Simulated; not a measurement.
# CHCl₂FGaN: single points with varied inputs

Aim: run CHCl₂FGaN under a spread of inputs, and see what each costs and gives.

Method: the settings change from run to run; program: unnamed code, Gaussian basis.

### Step 1. The geometry

An earlier PBE0-D4 in a triple-zeta def2 set relaxation fixed the geometry.

SMILES `N=[C](Cl)[Ga]([F])[Cl]`, 7 atoms, charge 0, spin multiplicity 1.

Atoms are counted from 1 here; the program's logs count them from 0.

Bond lengths: N1–C2 1.248 Å, N1–H7 1.022 Å, C2–Cl3 1.764 Å, C2–Ga4 1.970 Å, Ga4–F5 1.740 Å, Ga4–Cl6 2.111 Å. Angles: C2–N1–H7 114.3°, N1–C2–Cl3 124.4°, N1–C2–Ga4 119.5°, Cl3–C2–Ga4 116.1°, C2–Ga4–F5 119.6°, C2–Ga4–Cl6 124.5°, F5–Ga4–Cl6 115.9°.

### Step 2. wB97M-V/ANO-RCC-VTZP

Set apart from the defaults: multiplicity 3.

in.yaml reads:

```yaml
crystal:
  periodic: [false, false, false]
  atoms:
    - {symbol: N, position_ang: [0.666816, -1.312717, 0.735779]}
    - {symbol: C, position_ang: [0.366903, -0.570223, -0.221582]}
    - {symbol: Cl, position_ang: [0.794275, -0.890438, -1.902447]}
    - {symbol: Ga, position_ang: [-0.652748, 1.081134, 0.114752]}
    - {symbol: F, position_ang: [-1.100149, 2.102072, -1.221716]}
    - {symbol: Cl, position_ang: [-1.269328, 1.737250, 2.023804]}
    - {symbol: H, position_ang: [1.194241, -2.147088, 0.471420]}
basis:
  gaussian: {orbitals: ANO-RCC-VTZP}
magnetization: {spin_polarized: true, initial_magnetization: 2}
hamiltonian: {xc: {name: wB97M-V}}
```

Started as:

```console
dft run in.yaml --threads 4 --pin off --events-out ev --progress --plain --max-ram 10444MiB
```

Standard output:

```text
Functional definition: wB97M-V
  name "wB97M-V"
  cite "Mardirossian & Head-Gordon, J. Chem. Phys. 144, 214110 (2016) doi:10.1063/1.4952647"
  cite "Becke, J. Chem. Phys. 107, 8554 (1997) doi:10.1063/1.475007"
  cite "Vydrov & Van Voorhis, J. Chem. Phys. 133, 244103 (2010) doi:10.1063/1.3521275"
  # Of w^i u^j: cxij and so on, Table III.
  parameter omega = 0.3/bohr
  parameter cx = 0.15
  parameter cx01 = 1.007
  parameter cx10 = 0.259
  parameter css00 = 0.443
  parameter css04 = -1.437
  parameter css10 = -4.535
  parameter css20 = -3.390
  parameter css43 = 4.278
  parameter cos00 = 1.000
  parameter cos10 = 1.358
  parameter cos20 = 2.924
  parameter cos21 = -8.812
  parameter cos60 = -1.390
  parameter cos61 = 9.142
  parameter b = 6.0
  parameter c = 0.01
  gx(w, u) = 1 - cx + cx01*u + cx10*w
  gss(w, u) = css00 + css04*u^4 + css10*w + css20*w^2 + css43*w^4*u^3
  gos(w, u) = cos00 + cos10*w + (cos20 + cos21*u)*w^2 + (cos60 + cos61*u)*w^6
  exchange = spin_sum(e_x_unif_sr(omega)*gx(b97_w, b97_u_x)) + cx*exact_x_sr(omega) + exact_x_lr(omega)
  correlation = spin_sum(e_c_pw_mod_same_spin*gss(b97_w, b97_u_same))
      + integral(e_c_pw_mod_opposite_spin*gos(b97_w_opposite, b97_u_opposite)) + vv10(b, c)
1863 factors; their error is unknown
338 factors; integrals over basis functions are off by at most 2.7e-5 eV
mean field evaluation 1: about -83267.1976 eV, gradient 4.6e1 eV
mean field evaluation 2: about -83257.6236 eV, gradient 7.1e1 eV
mean field evaluation 4: about -83275.7134 eV, gradient 5.0e0 eV
mean field evaluation 8: about -83275.9888 eV, gradient 6.8e-1 eV
mean field evaluation 16: about -83276.2431 eV, gradient 2.8e-2 eV
mean field evaluation 32: about -83276.2431 eV, gradient 6.0e-5 eV
mean field -83276.24307890 eV, -3060.3454864848 hartree, gradient 2.8e-5 eV, S^2 2.008999; 4 other end points of the search recorded, 0 dependent functions left out
reference -83276.24315682 eV, -3060.3454893483 hartree; 45, 43 occupied and 170, 172 virtual orbitals, 1863 factors
Total energy: -83276.24315682 eV, -3060.3454893483 hartree
Relativity: scalar
```

Wall time 56 s (4 threads of Intel Xeon 6975P-C, shared host); peak memory 2.3 GiB.

⟨S²⟩ 2.009.

### Step 3. wPBEh/cc-pVTZ-DK

Options: atoms shaken by 0.08 Å, finite nuclei.

in.yaml reads:

```yaml
crystal:
  periodic: [false, false, false]
  atoms:
    - {symbol: N, position_ang: [0.642875, -1.272782, 0.653023]}
    - {symbol: C, position_ang: [0.472071, -0.543940, -0.175217]}
    - {symbol: Cl, position_ang: [0.772468, -1.000211, -1.883330]}
    - {symbol: Ga, position_ang: [-0.663295, 1.059518, 0.063161]}
    - {symbol: F, position_ang: [-1.062895, 1.987847, -1.229272]}
    - {symbol: Cl, position_ang: [-1.383450, 1.796087, 2.013358]}
    - {symbol: H, position_ang: [1.256781, -2.191591, 0.673412]}
basis:
  gaussian: {orbitals: cc-pVTZ-DK, nuclear_model: gaussian}
hamiltonian: {xc: {name: wPBEh}}
output: {forces: true}
```

Launched as before.

Standard output:

```text
Functional definition: wPBEh
  name "wPBEh"
  cite "Heyd, Scuseria & Ernzerhof, J. Chem. Phys. 118, 8207 (2003) doi:10.1063/1.1564060"
  cite "Krukau, Vydrov, Izmaylov & Scuseria, J. Chem. Phys. 125, 224106 (2006) doi:10.1063/1.2404663"
  cite "Heyd & Scuseria, J. Chem. Phys. 120, 7274 (2004) doi:10.1063/1.1668634"
  cite "Ernzerhof & Perdew, J. Chem. Phys. 109, 3313 (1998) doi:10.1063/1.476928"
  cite "Perdew, Burke & Ernzerhof, Phys. Rev. Lett. 77, 3865 (1996) doi:10.1103/PhysRevLett.77.3865"
  parent pbe
  parameter a = 0.25
  parameter omega = 0.11/bohr
  exchange = wpbe_x - a*pbe_x_sr(omega) + a*exact_x_sr(omega)
  correlation = pbe_c
1584 factors; their error is unknown
91 factors; integrals over basis functions are off by at most 3.5e-7 eV
mean field evaluation 1: about -83257.2266 eV, gradient 7.2e1 eV
mean field evaluation 2: about -83237.3564 eV, gradient 1.2e2 eV
mean field evaluation 4: about -83266.0757 eV, gradient 9.5e0 eV
mean field evaluation 8: about -83266.2662 eV, gradient 2.6e-1 eV
mean field evaluation 16: about -83266.6446 eV, gradient 2.7e-3 eV
mean field -83266.64463694 eV, -3059.9927502486 hartree, gradient 5.2e-5 eV, S^2 0.000000; 0 other end points of the search recorded, 0 dependent functions left out
the calculation of the forces begins
reference -83266.64468199 eV, -3059.9927519043 hartree; 44, 44 occupied and 171, 171 virtual orbitals, 1584 factors
Total energy: -83266.64468199 eV, -3059.9927519043 hartree
Relativity: scalar
Atom 0 at     0.642875    -1.272782     0.653023 Å, force     4.368300   -10.302595    11.293516 eV/Å
Atom 1 at     0.472071    -0.543940    -0.175217 Å, force    -2.928245     7.312630    -9.311631 eV/Å
Atom 2 at     0.772468    -1.000211    -1.883330 Å, force     0.390415     0.323577    -1.092778 eV/Å
Atom 3 at    -0.663295     1.059518     0.063161 Å, force     0.718697    -1.295214     3.383937 eV/Å
Atom 4 at    -1.062895     1.987847    -1.229272 Å, force    -0.941438     1.980991    -2.659054 eV/Å
Atom 5 at    -1.383450     1.796087     2.013358 Å, force     0.368527    -0.456027    -1.011452 eV/Å
Atom 6 at     1.256781    -2.191591     0.673412 Å, force    -1.976256     2.436638    -0.602537 eV/Å
Dipole moment:     0.300750    -0.487801     0.113604 e Å
```

Wall time 4 s (4 threads of Intel Xeon 6975P-C, shared host); peak memory 0.82 GiB.

Largest force 15.899 eV/Å, dipole 2.81 D.

### Step 4. revPBE0/6-31G*

Options: density fitting with cc-pVTZ-jkfit, D3(BJ) dispersion.

in.yaml reads:

```yaml
crystal:
  periodic: [false, false, false]
  atoms:
    - {symbol: N, position_ang: [0.666816, -1.312717, 0.735779]}
    - {symbol: C, position_ang: [0.366903, -0.570223, -0.221582]}
    - {symbol: Cl, position_ang: [0.794275, -0.890438, -1.902447]}
    - {symbol: Ga, position_ang: [-0.652748, 1.081134, 0.114752]}
    - {symbol: F, position_ang: [-1.100149, 2.102072, -1.221716]}
    - {symbol: Cl, position_ang: [-1.269328, 1.737250, 2.023804]}
    - {symbol: H, position_ang: [1.194241, -2.147088, 0.471420]}
basis:
  gaussian: {orbitals: "6-31G*", fitting: {mean_field: cc-pVTZ-jkfit}}
hamiltonian: {xc: {name: revPBE0}, dispersion: d3bj}
output: {forces: true}
```

Same command.

Standard output:

```text
Functional definition: revPBE0
  name "revPBE0"
  cite "Zhang & Yang, Phys. Rev. Lett. 80, 890 (1998) doi:10.1103/PhysRevLett.80.890"
  cite "Adamo & Barone, J. Chem. Phys. 110, 6158 (1999) doi:10.1063/1.478522"
  cite "Perdew, Burke & Ernzerhof, Phys. Rev. Lett. 77, 3865 (1996) doi:10.1103/PhysRevLett.77.3865"
  parameter a = 0.25
  parameter kappa = 1.245
  parameter beta = 0.06672455060314922
  exchange = (1 - a)*pbe_x(kappa = kappa, mu = beta*pi^2/3) + a*exact_x
  correlation = pbe_c(beta = beta)
716 factors; integrals over basis functions are off by at most 1.6e-1 eV
mean field evaluation 1: about -82660.8261 eV, gradient 5.6e1 eV
mean field evaluation 2: about -82646.7522 eV, gradient 1.0e2 eV
mean field evaluation 4: about -82666.6652 eV, gradient 5.5e0 eV
mean field evaluation 8: about -82666.7239 eV, gradient 1.5e-1 eV
mean field evaluation 16: about -82666.7239 eV, gradient 6.7e-5 eV
mean field -82666.72391029 eV, -3037.9460701851 hartree, gradient 6.7e-5 eV, S^2 0.000000; 0 other end points of the search recorded, 0 dependent functions left out
the calculation of the forces begins
reference -82666.72395669 eV, -3037.9460718904 hartree; 44, 44 occupied and 76, 76 virtual orbitals, 716 factors
Total energy: -82667.11626763 eV, -3037.9604890514 hartree
Atom 0 at     0.666816    -1.312717     0.735779 Å, force     0.088910    -0.298590     0.605443 eV/Å
Atom 1 at     0.366903    -0.570223    -0.221582 Å, force    -0.200725     0.387895    -0.184272 eV/Å
Atom 2 at     0.794275    -0.890438    -1.902447 Å, force     0.078610    -0.042617    -0.376868 eV/Å
Atom 3 at    -0.652748     1.081134     0.114752 Å, force     0.047585    -0.019209    -0.305257 eV/Å
Atom 4 at    -1.100149     2.102072    -1.221716 Å, force     0.005031    -0.008301    -0.000785 eV/Å
Atom 5 at    -1.269328     1.737250     2.023804 Å, force    -0.071951     0.063392     0.288468 eV/Å
Atom 6 at     1.194241    -2.147088     0.471420 Å, force     0.052539    -0.082570    -0.026728 eV/Å
Dipole moment:     0.245957    -0.407125    -0.032075 e Å
```

Wall time 0.9 s (4 threads of Intel Xeon 6975P-C, shared host).

Largest force 0.681 eV/Å, dipole 2.29 D.

### Step 5. B97/ANO-RCC-VTZP

Set apart from the defaults: density fitting with def2-universal-jkfit.

Edit in.yaml of step 4 so:

```diff
@@ -11,4 +11,4 @@
 basis:
-  gaussian: {orbitals: "6-31G*", fitting: {mean_field: cc-pVTZ-jkfit}}
-hamiltonian: {xc: {name: revPBE0}, dispersion: d3bj}
+  gaussian: {orbitals: ANO-RCC-VTZP, fitting: {mean_field: def2-universal-jkfit}}
+hamiltonian: {xc: {name: B97}}
 output: {forces: true}
```

The command is unchanged.

Standard output:

```text
Functional definition: B97
  name "B97"
  cite "Becke, J. Chem. Phys. 107, 8554 (1997) doi:10.1063/1.475007"
  parameter cx = 0.1943
  parameter cx0 = 0.8094
  parameter cx1 = 0.5073
  parameter cx2 = 0.7481
  parameter css0 = 0.1737
  parameter css1 = 2.3487
  parameter css2 = -2.4868
  parameter cos0 = 0.9454
  parameter cos1 = 0.7471
  parameter cos2 = -4.5961
  exchange = spin_sum(e_x_unif_s*poly(b97_u_x, cx0, cx1, cx2)) + cx*exact_x
  correlation = spin_sum(e_c_pw_same_spin*poly(b97_u_same, css0, css1, css2))
      + integral(e_c_pw_opposite_spin*poly(b97_u_opposite, cos0, cos1, cos2))
769 factors; integrals over basis functions are off by at most 4.6e-1 eV
mean field evaluation 1: about -83270.8201 eV, gradient 7.2e1 eV
mean field evaluation 2: about -83235.4743 eV, gradient 1.5e2 eV
mean field evaluation 4: about -83279.7820 eV, gradient 1.4e1 eV
mean field evaluation 8: about -83280.1797 eV, gradient 9.7e-2 eV
mean field evaluation 16: about -83280.1823 eV, gradient 4.5e-5 eV
mean field -83280.18226958 eV, -3060.4902490722 hartree, gradient 4.5e-5 eV, S^2 0.000000; 0 other end points of the search recorded, 0 dependent functions left out
the calculation of the forces begins
reference -83280.18231297 eV, -3060.4902506668 hartree; 44, 44 occupied and 171, 171 virtual orbitals, 769 factors
Total energy: -83280.18231297 eV, -3060.4902506668 hartree
Relativity: scalar
Atom 0 at     0.666816    -1.312717     0.735779 Å, force     0.060613    -0.171558     0.279329 eV/Å
Atom 1 at     0.366903    -0.570223    -0.221582 Å, force    -0.125315     0.177291     0.146392 eV/Å
Atom 2 at     0.794275    -0.890438    -1.902447 Å, force     0.104213    -0.062636    -0.472148 eV/Å
Atom 3 at    -0.652748     1.081134     0.114752 Å, force     0.069615    -0.118809     0.009728 eV/Å
Atom 4 at    -1.100149     2.102072    -1.221716 Å, force    -0.058128     0.131257    -0.168372 eV/Å
Atom 5 at    -1.269328     1.737250     2.023804 Å, force    -0.068793     0.078216     0.189348 eV/Å
Atom 6 at     1.194241    -2.147088     0.471420 Å, force     0.017794    -0.033761     0.015724 eV/Å
Dipole moment:     0.247650    -0.419533     0.018955 e Å
```

It took 6 s on 4 threads of Intel Xeon 6975P-C, shared host; peak memory 0.64 GiB.

Largest force 0.488 eV/Å, dipole 2.34 D.

[end of part 1 of 2]
